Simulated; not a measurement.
**BeBH (triplet): correlated methods under varied settings at distance B1–Be2 = 1.622 Å**

Aim: run BeBH (triplet) at one geometry under a spread of methods and options, and see what each costs and gives.

Computed with an electronic-structure code, Gaussian basis. Level: the settings change from run to run.

23 further runs of the same task are left out: 10 for a known fault of the program, 11 that didn't finish, 2 set aside as unsound or not needed.

### 1 What is computed

The geometry derives from a PBE0/def2-TZVP stationary point (not a proven minimum). One bond is set to the value named and the two fragments are kept rigid.

3 atoms, charge 0, spin multiplicity 3.

Atoms are counted from 1 here; the program's logs count them from 0.

Bond lengths: B1–Be2 1.622 Å, B1–H3 1.189 Å. Angles: Be2–B1–H3 180.0°.

Coordinates:

```xyz
3
BBeH
B     0.0000    0.0000    0.1442
Be    0.0000    0.0000   -1.4778
H     0.0000    0.0000    1.3336
```

### 2 CASSCF(2,3)/def2-SVPD

Input file in.yaml:

```yaml
crystal:
  periodic: [false, false, false]
  atoms:
    - {symbol: B, position_ang: [0.000000, 0.000000, 0.144202]}
    - {symbol: Be, position_ang: [0.000000, 0.000000, -1.477798]}
    - {symbol: H, position_ang: [0.000000, 0.000000, 1.333597]}
basis:
  gaussian: {orbitals: def2-SVPD}
magnetization: {spin_polarized: false, initial_magnetization: 2}
correlation: {active_space: {window: {electrons: 2, orbitals: 3}}}
```

Run with:

```sh
> dft run in.yaml --threads 1 --pin off --events-out ev --progress --plain --max-ram 2393MiB
```

The program printed:

```text
Functional definition: HF
  name "HF"
  cite "Fock, Z. Phys. 61, 126 (1930) doi:10.1007/BF01340294"
  parent pbe
  exchange = exact_x
  correlation = 0
434 factors; integrals over basis functions are off by at most 9.0e-4 eV
mean field evaluation 1: about -1078.7034 eV, gradient 1.0e1 eV
mean field evaluation 2: about -1078.7430 eV, gradient 1.1e1 eV
mean field evaluation 4: about -1079.8673 eV, gradient 2.0e0 eV
mean field evaluation 8: about -1079.9552 eV, gradient 1.2e-1 eV
mean field evaluation 16: about -1079.9599 eV, gradient 7.1e-1 eV
mean field evaluation 32: about -1079.9529 eV, gradient 4.4e-1 eV
mean field evaluation 64: about -1079.9554 eV, gradient 1.7e-6 eV
mean field -1080.60522044 eV, -39.7115093906 hartree, gradient 8.0e-6 eV, S^2 2.000000; 9 other end points of the search recorded, 0 dependent functions left out
reference -1080.60522044 eV, -39.7115093906 hartree; 6, 4 occupied and 34, 36 virtual orbitals, 434 factors
state -1080.60522044 eV, -39.7115093906 hartree
Total energy: -1080.60522044 eV, -39.7115093906 hartree
```

It took 0.66 s on 1 thread of Arm Neoverse V1, shared host.

From the report: 9 determinants; active occupations 1.00, 1.00, 0.00. With so small a space the active step adds no correlation: the energy is the mean field's.

### 3 MP2 on ROHF/def2-SVPD

Edit in.yaml of step 2 so:

```diff
@@ -9,2 +9,3 @@
 magnetization: {spin_polarized: false, initial_magnetization: 2}
-correlation: {active_space: {window: {electrons: 2, orbitals: 3}}}
+correlation: {method: mp2, electrons: all}
+output: {forces: true}
```

Launched as before.

The program printed, shortened:

```text
Functional definition: HF
  name "HF"
  cite "Fock, Z. Phys. 61, 126 (1930) doi:10.1007/BF01340294"
  parent pbe
[...]
434 factors; integrals over basis functions are off by at most 9.0e-4 eV
[...]
mean field -1080.60522044 eV, -39.7115093906 hartree, gradient 2.1e-6 eV, S^2 2.000000; 9 other end points of the search recorded, 0 dependent functions left out
[...]
reference -1080.60522044 eV, -39.7115093906 hartree; 6, 4 occupied and 34, 36 virtual orbitals, 434 factors
second order -2.11367401 eV of doubles, -0.03890863 eV of singles
[...]
Total energy: -1082.75780308 eV, -39.7906153435 hartree
Atom 0 at     0.000000     0.000000     0.144202 Å, force     0.000000    -0.000000     4.260746 eV/Å
Atom 1 at     0.000000     0.000000    -1.477798 Å, force     0.000000    -0.000000    -4.324223 eV/Å
Atom 2 at     0.000000     0.000000     1.333597 Å, force    -0.000000     0.000000     0.063478 eV/Å
Dipole moment:    -0.000000    -0.000000     0.272954 e Å
```

Run time: 0.63 s. Hardware: 1 thread of Arm Neoverse V1, shared host.

### 4 BCCD(T) on UHF/cc-pVDZ

Input file in.yaml:

```yaml
crystal:
  periodic: [false, false, false]
  atoms:
    - {symbol: B, position_ang: [0.000000, 0.000000, 0.144202]}
    - {symbol: Be, position_ang: [0.000000, 0.000000, -1.477798]}
    - {symbol: H, position_ang: [0.000000, 0.000000, 1.333597]}
basis:
  gaussian: {orbitals: cc-pVDZ}
magnetization: {spin_polarized: true, initial_magnetization: 2}
correlation: {method: bccd_t, electrons: valence}
```

Same command.

The program printed, shortened:

```text
Functional definition: HF
  name "HF"
  cite "Fock, Z. Phys. 61, 126 (1930) doi:10.1007/BF01340294"
  parent pbe
[...]
307 factors; integrals over basis functions are off by at most 1.1e-3 eV
[...]
mean field -1081.73900244 eV, -39.7531751107 hartree, gradient 1.7e-6 eV, S^2 2.006588; 12 other end points of the search recorded, 0 dependent functions left out
determinant -1081.73900244 eV, -39.7531751107 hartree, with singles and doubles -1084.45374149 eV, -39.8529399305 hartree
determinant -1081.00285041 eV, -39.7261220224 hartree, with singles and doubles -1084.10583672 eV, -39.8401546663 hartree
determinant -1077.76779122 eV, -39.6072357899 hartree, with singles and doubles -1080.79079456 eV, -39.7183291139 hartree
determinant -1081.73900244 eV, -39.7531751107 hartree, with singles and doubles -1084.45469853 eV, -39.8529751012 hartree
determinant -1081.00285041 eV, -39.7261220224 hartree, with singles and doubles -1084.10750209 eV, -39.8402158674 hartree
1 core orbitals not correlated: weight in the atoms' cores, before any rotation towards them, 1.000 or more for the frozen orbitals, at most 0.000 for the correlated occupied ones
reference -1081.73900244 eV, -39.7531751107 hartree; 5, 3 occupied and 27, 29 virtual orbitals, 307 factors
second order -2.05466106 eV of doubles, -0.00000000 eV of singles
cycle   1  -2.71488034 eV  change    8.2e-4 eV  update   1.6e-3
[...]
cycle   6  -2.71436719 eV  change    1.0e-6 eV  update   6.4e-6
perturbative correction -0.06310186 eV, -0.0023189506 hartree
Total energy: -1084.51647149 eV, -39.8552452156 hartree
```

Wall time 1.7 s (1 thread of Arm Neoverse V1, shared host).

From the report: ⟨S²⟩ of the determinant 2.007 (pure triplet: 2.00); correlation -2.7775 eV; largest double amplitude 0.05.

### 5 CCSD(T) on ROHF/cc-pVDZ

Input file in.yaml:

```yaml
crystal:
  periodic: [false, false, false]
  atoms:
    - {symbol: B, position_ang: [0.000000, 0.000000, 0.144202]}
    - {symbol: Be, position_ang: [0.000000, 0.000000, -1.477798]}
    - {symbol: H, position_ang: [0.000000, 0.000000, 1.333597]}
basis:
  gaussian: {orbitals: cc-pVDZ, point_charges: [{charge: -1.00, position_ang: [3.872, 0.182, -0.125]}]}
magnetization: {spin_polarized: false, initial_magnetization: 2}
hamiltonian: {pseudopotentials: {relativity: none}}
correlation: {method: ccsd_t, electrons: valence}
```

The command is unchanged.

The program printed, shortened:

```text
Functional definition: HF
  name "HF"
  cite "Fock, Z. Phys. 61, 126 (1930) doi:10.1007/BF01340294"
  parent pbe
[...]
307 factors; integrals over basis functions are off by at most 1.1e-3 eV
[...]
mean field -1082.03824619 eV, -39.7641721157 hartree, gradient 2.7e-6 eV, S^2 2.000000; 9 other end points of the search recorded, 0 dependent functions left out
[...]
determinant -1082.03824619 eV, -39.7641721157 hartree, with singles and doubles -1084.81196433 eV, -39.8661043771 hartree
determinant -1081.77152986 eV, -39.7543704712 hartree, with singles and doubles -1084.55318539 eV, -39.8565944266 hartree
determinant -1080.74478580 eV, -39.7166383230 hartree, with singles and doubles -1083.96339057 eV, -39.8349198665 hartree
determinant -1082.03824619 eV, -39.7641721157 hartree, with singles and doubles -1084.81380839 eV, -39.8661721450 hartree
determinant -1081.77152986 eV, -39.7543704712 hartree, with singles and doubles -1084.55326430 eV, -39.8565973265 hartree
[...]
1 core orbitals not correlated: weight in the atoms' cores, before any rotation towards them, 1.000 or more for the frozen orbitals, at most 0.000 for the correlated occupied ones
reference -1082.03824619 eV, -39.7641721157 hartree; 5, 3 occupied and 27, 29 virtual orbitals, 307 factors
second order -2.07952142 eV of doubles, -0.04023606 eV of singles
cycle   1  -2.77556555 eV  change   -3.4e-6 eV  update   3.7e-6
perturbative correction -0.06345201 eV, -0.0023318184 hartree
Total energy: -1084.87726376 eV, -39.8685040868 hartree
```

Wall time 1.2 s (1 thread of Arm Neoverse V1, shared host).

From the report: correlation -2.8390 eV; T1 0.023; largest double amplitude 0.05.

### 6 MRCISD+Q(2,4)/STO-3G

Input file in.yaml:

```yaml
crystal:
  periodic: [false, false, false]
  atoms:
    - {symbol: B, position_ang: [0.000000, 0.000000, 0.144202]}
    - {symbol: Be, position_ang: [0.000000, 0.000000, -1.477798]}
    - {symbol: H, position_ang: [0.000000, 0.000000, 1.333597]}
basis:
  gaussian: {orbitals: STO-3G}
magnetization: {spin_polarized: false, initial_magnetization: 2}
hamiltonian: {pseudopotentials: {relativity: none}}
correlation: {method: fic_mrcisd_q, electrons: outside_noble_gas, active_space: {window: {electrons: 2, orbitals: 4}}}
```

Same command.

The program printed, shortened:

```text
Functional definition: HF
  name "HF"
  cite "Fock, Z. Phys. 61, 126 (1930) doi:10.1007/BF01340294"
  parent pbe
[...]
134 factors; integrals over basis functions are off by at most 9.7e-4 eV
[...]
mean field -1066.90131364 eV, -39.2079001044 hartree, gradient 4.6e-6 eV, S^2 2.000000; 8 other end points of the search recorded, 0 dependent functions left out
reference -1066.90131364 eV, -39.2079001044 hartree; 6, 4 occupied and 5, 7 virtual orbitals, 134 factors
state -1066.93777946 eV, -39.2092401988 hartree
contracted CI cycle   1: correlation 0.00000000 eV, 0.0000000000 hartree, residual 6.97e0 eV
contracted CI cycle   2: correlation -1.29206323 eV, -0.0474824478 hartree, residual 1.61e0 eV
contracted CI cycle   3: correlation -1.37496541 eV, -0.0505290470 hartree, residual 3.92e-1 eV
contracted CI cycle   4: correlation -1.38130323 eV, -0.0507619575 hartree, residual 1.33e-1 eV
contracted CI cycle   5: correlation -1.38210493 eV, -0.0507914193 hartree, residual 6.03e-2 eV
contracted CI cycle   6: correlation -1.38225648 eV, -0.0507969886 hartree, residual 2.99e-2 eV
contracted CI cycle   7: correlation -1.38229118 eV, -0.0507982638 hartree, residual 1.30e-2 eV
contracted CI cycle   8: correlation -1.38229691 eV, -0.0507984744 hartree, residual 5.35e-3 eV
contracted CI cycle   9: correlation -1.38229793 eV, -0.0507985120 hartree, residual 1.81e-3 eV
contracted CI cycle  10: correlation -1.38229803 eV, -0.0507985156 hartree, residual 5.03e-4 eV
state -1066.93777946 eV, -39.2092401988 hartree; corrected -1068.39085308 eV, -39.2626396694 hartree
Total energy: -1068.39085308 eV, -39.2626396694 hartree
```

Run time: 0.42 s. Hardware: 1 thread of Arm Neoverse V1, shared host.

From the report: 8 determinants; active occupations 1.00, 1.00, 0.00, 0.00.

### 7 CCSDT(Q)/B/def2-SVP

Input file in.yaml:

```yaml
crystal:
  periodic: [false, false, false]
  atoms:
    - {symbol: B, position_ang: [0.000000, 0.000000, 0.144202]}
    - {symbol: Be, position_ang: [0.000000, 0.000000, -1.477798]}
    - {symbol: H, position_ang: [0.000000, 0.000000, 1.333597]}
basis:
  gaussian: {orbitals: def2-SVP}
magnetization: {spin_polarized: false, initial_magnetization: 2}
hamiltonian: {xc: {name: B3LYP}, pseudopotentials: {relativity: none}}
correlation: {method: ccsdt_q_b, electrons: outside_noble_gas}
accuracy: high
```

Launched as before.

The program printed, shortened:

```text
Functional definition: B3LYP
  name "B3LYP"
  cite "Stephens, Devlin, Chabalowski & Frisch, J. Phys. Chem. 98, 11623 (1994) doi:10.1021/j100096a001"
  cite "Becke, Phys. Rev. A 38, 3098 (1988) doi:10.1103/PhysRevA.38.3098"
  cite "Lee, Yang & Parr, Phys. Rev. B 37, 785 (1988) doi:10.1103/PhysRevB.37.785"
  cite "Vosko, Wilk & Nusair, Can. J. Phys. 58, 1200 (1980) doi:10.1139/p80-159"
[...]
583 factors; integrals over basis functions are off by at most 2.7e-9 eV
[...]
mean field -1087.86153262 eV, -39.9781739446 hartree, gradient 2.2e-8 eV, S^2 2.000000; 10 other end points of the search recorded, 0 dependent functions left out
[...]
2 core orbitals not correlated: weight in the atoms' cores, before any rotation towards them, 1.000 or more for the frozen orbitals, at most 0.000 for the correlated occupied ones
reference -1080.18590937 eV, -39.6960999931 hartree; 4, 2 occupied and 22, 24 virtual orbitals, 583 factors
second order -2.15361875 eV of doubles, -0.15971384 eV of singles
cycle   1  -2.69608574 eV  change   -3.8e-1 eV  update   6.0e-2
[...]
cycle  43  -3.03051612 eV  change   3.4e-10 eV  update  2.9e-10
perturbative correction -0.00184451 eV, -0.0000677845 hartree
Total energy: -1083.21827000 eV, -39.8075371908 hartree
```

Run time: 13 s. Hardware: 1 thread of Arm Neoverse V1, shared host.

From the report: correlation -3.0324 eV; T1 0.159; largest double amplitude 0.06. The orbitals are Kohn-Sham ones, so correlation energy and T1 don't compare with those on Hartree-Fock orbitals.

### 8 The runs in one table

```tsv
level	correlated	functions	energy (eV)	time
CASSCF(2,3)/def2-SVPD		40	-1080.6052	0.66 s
MP2 on ROHF/def2-SVPD	all	40	-1082.7578	0.63 s
BCCD(T) on UHF/cc-pVDZ	valence	33	-1084.5165	1.7 s
CCSD(T) on ROHF/cc-pVDZ (beside a point charge)	valence	33	-1084.8773	1.2 s
MRCISD+Q(2,4)/STO-3G	outside noble gas	11	-1068.3909	0.42 s
CCSDT(Q)/B/def2-SVP (on B3LYP orbitals)	outside noble gas	28	-1083.2183	13 s
```

### 9 Summary of results

| quantity | value |
| --- | --- |
| runs | 6 |
| quickest | MRCISD+Q(2,4)/STO-3G, 0.42 s |
| slowest | CCSDT(Q)/B/def2-SVP (on B3LYP orbitals), 13 s |

**Reading.** Total energies in different bases, with other cores or another treatment of relativity can't be set against each other. CCSDT(Q)/B/def2-SVP (on B3LYP orbitals) took 31 times as long as MRCISD+Q(2,4)/STO-3G; the jobs differ in more than the method.
